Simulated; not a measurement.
# Nb2PdS5 (C2/m): from the first guess to the electronic structure

Aim: bring Nb2PdS5 (C2/m) to zero pressure, then compute its bands, density of states and charges.

Program: an electronic-structure code. Level of theory: DFT PBE, scalar-relativistic, plane waves, PAW. These are calculated values, not measurements.

**Measured values to compare with.**

The measurements were made on polycrystalline samples prepared by solid-state reaction, in [1] at 850 °C from a stoichiometric mixture [1, 2]. The Pd content of this sulfide is known to vary, so the nominal formula need not be the exact composition. Rietveld refinement of room-temperature powder X-ray data gives a = 12.134 ± 0.002 Å, b = 3.277 ± 0.001 Å, c = 15.023 ± 0.003 Å and β = 103.23 ± 0.01° [1]. Powder diffraction in [2] puts c at 15.23 Å, a at 12.21 Å and b, the direction of the PdS₂ chains, at 3.27 Å, with β = 103.44° [2]. The two values of b agree within 0.01 Å, but those of c differ by 0.21 Å, far more than the refinement uncertainty given in [1].

The normal state is metallic, and resistivity reaches zero at 5.9 K [1] and 6.0 K [2] in zero field, with onsets near 6.3 K [1] and 6.6 K [2]. The heat capacity at constant pressure is about 180 J/mol K at 200 K [1].

The electronic heat capacity coefficient γ is reported as 32 mJ/mol K² from a fit with T³ and T⁵ lattice terms to data taken at 140 kOe between 2 and 10 K and assumed by the authors to represent the normal state, though the conclusions of the same paper print 35 [1]. A straight-line fit of C/T against T² in zero field gives 41.75 mJ/mol K² [2]. The different fitting forms may account for part of the gap. Both values include electron-phonon enhancement and so should exceed a γ computed from the bare band density of states.

The printed Debye temperatures, 263 K (253 K in the conclusions) [1] and 251.7 K [2], are doubtful. With eight atoms per formula unit, the fitted T³ coefficient in [1] gives a value about 20 % lower than 263 K. The conversion in [2] uses nine atoms [2]; using eight lowers its result by about 4 to 5 %.

Sources

[1] "Robust superconductivity with large upper critical field in Nb2PdS5" (2013, arXiv:1312.0425)
[2] "Specific heat of robust Nb2PdS5 superconductor" (2014, arXiv:1412.4890)

The values used for the comparison:

From “Robust superconductivity with large upper critical field in Nb2PdS5”, 2013, arxiv:1312.0425, for a ceramic of Nb2PdS5 at 300 K: lattice constant a 12.134 ± 0.002 Å; lattice constant c 15.023 ± 0.003 Å.

The results are compared with them further down.

## (1) The system as given

It takes space group C2/m (No. 12, monoclinic). The conventional cell has a = 12.134 Å, b = 3.277 Å, c = 15.023 Å, α = 90.00°, β = 106.45°, γ = 90.00°. Nb (site symmetry m) has 6 S at 2.38 to 2.43 Å as nearest neighbours. Nb (site symmetry m) is surrounded by 7 S at 2.43 to 2.66 Å. Pd (site symmetry 2/m) has 4 S at 2.25 to 2.27 Å as nearest neighbours. Pd (site symmetry 2/m) is surrounded by 4 S at 2.39 Å. S (site symmetry m) has 2 Pd at 2.39 Å and 3 Nb at 2.54 to 2.66 Å as nearest neighbours. Around S (site symmetry m) lie 3 Nb at 2.40 to 2.43 Å. S (site symmetry m) has 1 Pd at 2.27 Å and 2 Nb at 2.42 Å as nearest neighbours. Around S (site symmetry m) lie 1 Pd at 2.25 Å and 2 Nb at 2.43 Å. Only part of the 9 independent sites is listed.

Coordinates:

```cif
data_structure
_symmetry_space_group_name_H-M 'P 1'
_symmetry_Int_Tables_number 1
_cell_length_a 6.2844
_cell_length_b 6.2844
_cell_length_c 15.0230
_cell_angle_alpha 105.863
_cell_angle_beta 105.863
_cell_angle_gamma 30.226
_cell_volume 286.46
loop_
_atom_site_label
_atom_site_type_symbol
_atom_site_fract_x
_atom_site_fract_y
_atom_site_fract_z
_atom_site_occupancy
Nb1 Nb 0.42722 0.42722 0.81853 1
Nb2 Nb 0.57278 0.57278 0.18147 1
Nb3 Nb 0.85280 0.85280 0.62499 1
Nb4 Nb 0.14720 0.14720 0.37501 1
Pd1 Pd 0.00000 0.00000 0.00000 1
Pd2 Pd 0.00000 0.00000 0.50000 1
S1 S 0.64509 0.64509 0.50363 1
S2 S 0.35491 0.35491 0.49637 1
S3 S 0.25309 0.25309 0.69359 1
S4 S 0.74691 0.74691 0.30641 1
S5 S 0.82942 0.82942 0.88790 1
S6 S 0.17058 0.17058 0.11210 1
S7 S 0.07672 0.07672 0.88033 1
S8 S 0.92328 0.92328 0.11967 1
S9 S 0.50371 0.50371 0.68945 1
S10 S 0.49629 0.49629 0.31055 1
```

## (2) Relaxing cell and atoms

File input.yaml:

```yaml
crystal:
  lattice:
    - [6.067, -1.6385, 0.0]
    - [6.067, 1.6385, 0.0]
    - [-4.25351186, 0.0, 14.40826727]
  atoms:
    - { symbol: Nb, position: [0.42721941, 0.42721941, 0.81852621] }
    - { symbol: Nb, position: [0.57278059, 0.57278059, 0.18147379] }
    - { symbol: Nb, position: [0.85280367, 0.85280367, 0.62498587] }
    - { symbol: Nb, position: [0.14719633, 0.14719633, 0.37501413] }
    - { symbol: Pd, position: [0.0, 0.0, 0.0] }
    - { symbol: Pd, position: [0.0, 0.0, 0.5] }
    - { symbol: S, position: [0.64509087, 0.64509087, 0.50363068] }
    - { symbol: S, position: [0.35490913, 0.35490913, 0.49636932] }
    - { symbol: S, position: [0.25309008, 0.25309008, 0.69359111] }
    - { symbol: S, position: [0.74690992, 0.74690992, 0.30640889] }
    - { symbol: S, position: [0.82942288, 0.82942288, 0.88790137] }
    - { symbol: S, position: [0.17057712, 0.17057712, 0.11209863] }
    - { symbol: S, position: [0.07672058, 0.07672058, 0.8803312] }
    - { symbol: S, position: [0.92327942, 0.92327942, 0.1196688] }
    - { symbol: S, position: [0.50370819, 0.50370819, 0.68944728] }
    - { symbol: S, position: [0.49629181, 0.49629181, 0.31055272] }
basis:
  ecutwfc: 420
  ecutrho_ratio: 4
kpoints:
  mp_grid: { grid: [8, 8, 2] }
hamiltonian:
  xc: pbe
scf:
  occupations: { method: gaussian, width: 0.05 }
output:
  forces: true
  stress: true
  eigenvalues: true
relax:
  f_tol: 0.01
  max_steps: 60
  cell: { stress_tol: 0.04 }
```

Command:

```
$ dft run input.yaml --threads 4 --pin off --max-ram 10240MiB --backend cpu --events-out ev --progress --plain --runs-dir out
```

What it wrote, shortened:

```text
Warning: RAYON_NUM_THREADS=4 ignored (pool sized by the plan → 4); use --threads N
[...]
Pseudopotentials: kind: paw
Pseudopotential: Nb, paw, valence charge 13, recommended cutoff 420 eV (normal), Nb.paw
Pseudopotential: Pd, paw, valence charge 18, recommended cutoff 420 eV (normal), Pd.paw
Pseudopotential: S, paw, valence charge 6, recommended cutoff 420 eV (normal), S.paw
Functional definition: PBE
[...]
Crystal: 16 atoms, lattice volume = 286.459 Å³
Basis set: ecut = 420 eV, 5607 PW (Γ), exchange–correlation on 90×90×216 points (8 copies of the dense FFT grid, shifted against one another)
Bands: 90, of which v1, the nominal top of the filled ones, is band 74 counted from 1 (73 counted from 0)
Symmetry: 4 space group operations
Space group: C2/m (ITA 12), of the structure as read, at distance tolerance 6.6e-5 Å
k-points: 42 of 128
[...]
SCF iter   1: F=—  HF=-41189.115033 eV  |F-HF|=—  |Δ(HF+E_count)|=         —  Δρ=7.28e-3  dr2=3.27e-1  ethr=1.77e-3  ⟨swp⟩=6.0  Hψ=14628  notcnv=0  defer=39
[...]
relax step   1: F+E_penalty+E_count = -41189.09863475 eV  Δ(F+E_penalty+E_count) = +0.000e0 eV  max|allowed force component| = 1.408e0 eV/Å  Δτ_max = 0.0000 Å  P = +10.934 GPa  Ω = 286.459 Å³  (9 SCF iters, dr2 threshold 1.00e-7 eV, accepted)
[...]
  cell:  # Å, volume = 311.5689 Å³
    - [6.280374243775496, -1.6518178340413758, -0.07594291939094035]
    - [6.280374243775496, 1.6518178340413758, -0.07594291939094037]
    - [-4.583460064444756, -8.671240373390146e-17, 15.072191839435794]
  atoms:
    - { symbol: Nb, position: [0.4305279693167566, 0.4305279693167566, 0.8181121734868624] }
    - { symbol: Nb, position: [0.5694720306832431, 0.5694720306832431, 0.18188782651313745] }
    - { symbol: Nb, position: [0.8551657573378246, 0.8551657573378246, 0.6243218730248155] }
    - { symbol: Nb, position: [0.14483424266217546, 0.14483424266217548, 0.3756781269751846] }
    - { symbol: Pd, position: [-1.5208967321153915e-20, -1.5208967321153864e-20, -7.52486161013242e-20] }
    - { symbol: Pd, position: [-5.551115123125783e-17, 0.0, 0.49999999999999994] }
    - { symbol: S, position: [0.6466647534295813, 0.6466647534295813, 0.5036232062033519] }
    - { symbol: S, position: [0.3533352465704187, 0.35333524657041876, 0.496376793796648] }
    - { symbol: S, position: [0.2567778742261179, 0.256777874226118, 0.6917650501191278] }
    - { symbol: S, position: [0.7432221257738818, 0.7432221257738819, 0.3082349498808721] }
    - { symbol: S, position: [0.8309706338924714, 0.8309706338924714, 0.8834438011484984] }
    - { symbol: S, position: [0.16902936610752864, 0.16902936610752864, 0.11655619885150151] }
    - { symbol: S, position: [0.07927201151084609, 0.07927201151084615, 0.8827134076010338] }
    - { symbol: S, position: [0.9207279884891535, 0.9207279884891535, 0.11728659239896622] }
    - { symbol: S, position: [0.5057259008779448, 0.5057259008779449, 0.690461392355021] }
    - { symbol: S, position: [0.49427409912205494, 0.494274099122055, 0.30953860764497887] }
```

Run time: 3.2 min. Hardware: 4 threads of Arm Neoverse V1, shared host; peak memory 1.5 GiB.

How the relaxation went:

| step | energy from step 1 (meV/atom) | largest force component (eV/Å) | pressure (GPa) | volume (Å³/atom) |
| --- | --- | --- | --- | --- |
| 1 | 0.0 | 1.408 | 10.93 | 17.904 |
| 2 | -48.8 | 0.372 | -0.66 | 19.395 |
| 3 | -51.6 | 0.199 | -0.17 | 19.470 |
| 4 | -51.7 | 0.116 | 0.25 | 19.484 |
| 5 | -52.3 | 0.047 | 0.02 | 19.483 |
| 6 | -52.4 | 0.021 | 0.00 | 19.474 |
| 7 | -52.4 | 0.003 | 0.00 | 19.473 |
| 8 | -52.6 | 0.003 | 0.00 | 19.473 |

Step 1 is the start. Step 8 repeats the geometry before it on a plane-wave basis chosen anew for the final cell, which shifts the energy by -0.2 meV/atom. The run keeps the 4 symmetry operations that it found, so it can't reach a distortion that breaks them.

Result: volume 19.473 Å³/atom, pressure 0.00 GPa, a metal on this mesh.

## (3) Relaxing cell and atoms once more, on the mesh of the new cell

File input.yaml:

```yaml
crystal:
  lattice:
    - [6.2803742438, -1.651817834, -0.0759429194]
    - [6.2803742438, 1.651817834, -0.0759429194]
    - [-4.5834600644, 0.0, 15.0721918394]
  atoms:
    - { symbol: Nb, position: [0.4305279693, 0.4305279693, 0.8181121735] }
    - { symbol: Nb, position: [0.5694720307, 0.5694720307, 0.1818878265] }
    - { symbol: Nb, position: [0.8551657573, 0.8551657573, 0.624321873] }
    - { symbol: Nb, position: [0.1448342427, 0.1448342427, 0.375678127] }
    - { symbol: Pd, position: [0.0, 0.0, 0.0] }
    - { symbol: Pd, position: [0.0, 0.0, 0.5] }
    - { symbol: S, position: [0.6466647534, 0.6466647534, 0.5036232062] }
    - { symbol: S, position: [0.3533352466, 0.3533352466, 0.4963767938] }
    - { symbol: S, position: [0.2567778742, 0.2567778742, 0.6917650501] }
    - { symbol: S, position: [0.7432221258, 0.7432221258, 0.3082349499] }
    - { symbol: S, position: [0.8309706339, 0.8309706339, 0.8834438011] }
    - { symbol: S, position: [0.1690293661, 0.1690293661, 0.1165561989] }
    - { symbol: S, position: [0.0792720115, 0.0792720115, 0.8827134076] }
    - { symbol: S, position: [0.9207279885, 0.9207279885, 0.1172865924] }
    - { symbol: S, position: [0.5057259009, 0.5057259009, 0.6904613924] }
    - { symbol: S, position: [0.4942740991, 0.4942740991, 0.3095386076] }
basis:
  ecutwfc: 420
  ecutrho_ratio: 4
kpoints:
  mp_grid: { grid: [8, 8, 2] }
hamiltonian:
  xc: pbe
scf:
  occupations: { method: gaussian, width: 0.05 }
output:
  forces: true
  stress: true
  eigenvalues: true
relax:
  f_tol: 0.01
  max_steps: 30
  cell: { stress_tol: 0.04 }
```

Command:

```
$ dft run input.yaml --threads 4 --pin off --max-ram 10240MiB --backend cpu --events-out ev --progress --plain --runs-dir out
```

What it wrote, shortened:

```text
Warning: RAYON_NUM_THREADS=4 ignored (pool sized by the plan → 4); use --threads N
[...]
[... 5 set-up lines as earlier in the session ...]
[...]
Crystal: 16 atoms, lattice volume = 311.569 Å³
Basis set: ecut = 420 eV, 6127 PW (Γ), FFT grids on a1−a2, a2, a1+a3, exchange–correlation on 48×90×216 points (8 copies of the dense FFT grid, shifted against one another)
Bands: 90, of which v1, the nominal top of the filled ones, is band 74 counted from 1 (73 counted from 0)
[... 1 set-up line as earlier in the session ...]
Space group: C2/m (ITA 12), of the structure as read, at distance tolerance 6.8e-5 Å
k-points: 42 of 128
[...]
    - { symbol: Nb, position: [0.8551657572999999, 0.8551657572999999, 0.6243218729999997] }
    - { symbol: Nb, position: [0.1448342427, 0.1448342427, 0.3756781269999999] }
    - { symbol: Pd, position: [0.0, 0.0, 0.0] }
    - { symbol: Pd, position: [0.0, 0.0, 0.49999999999999994] }
    - { symbol: S, position: [0.6466647534, 0.6466647534, 0.5036232061999999] }
    - { symbol: S, position: [0.35333524660000004, 0.35333524660000004, 0.49637679379999994] }
    - { symbol: S, position: [0.2567778742, 0.2567778742, 0.6917650500999999] }
    - { symbol: S, position: [0.7432221258000001, 0.7432221258000001, 0.30823494989999994] }
    - { symbol: S, position: [0.8309706339, 0.8309706339, 0.8834438010999999] }
    - { symbol: S, position: [0.16902936610000002, 0.16902936610000002, 0.11655619889999999] }
    - { symbol: S, position: [0.07927201149999993, 0.07927201149999993, 0.8827134075999999] }
    - { symbol: S, position: [0.9207279885, 0.9207279885, 0.11728659239999999] }
    - { symbol: S, position: [0.5057259009, 0.5057259009, 0.6904613923999999] }
    - { symbol: S, position: [0.4942740991, 0.4942740991, 0.3095386076] }
```

Wall time 51 s (4 threads of Arm Neoverse V1, shared host); peak memory 1.4 GiB.

Step by step:

| step | energy from step 1 (meV/atom) | largest force component (eV/Å) | pressure (GPa) | volume (Å³/atom) |
| --- | --- | --- | --- | --- |
| 1 | 0.0 | 0.003 | 0.00 | 19.473 |
| 2 | 0.0 | 0.003 | 0.00 | 19.473 |

Step 1 is the start. Step 2 repeats the geometry before it on a plane-wave basis chosen anew for the final cell, which leaves the energy as it was. The run keeps the 4 symmetry operations that it found, so it can't reach a distortion that breaks them.

In short: volume 19.473 Å³/atom, pressure 0.00 GPa, no gap.

## (4) The cell, before and after

The cell before and after:

| cell as typed | before | after | change |
| --- | --- | --- | --- |
| a (Å) | 6.284 | 6.494 | +3.3 % |
| b (Å) | 6.284 | 6.494 | +3.3 % |
| c (Å) | 15.023 | 15.754 | +4.9 % |
| α (°) | 105.86 | 107.01 | +1.15° |
| β (°) | 105.86 | 107.01 | +1.15° |
| γ (°) | 30.23 | 29.47 | -0.76° |
| volume (Å³/atom) | 17.904 | 19.473 | +8.8 % |
| shortest distance (Å) | 2.246 | 2.349 | +4.6 % |
| space group | C2/m | C2/m | same |

(Part 1 of 2 ends here.)
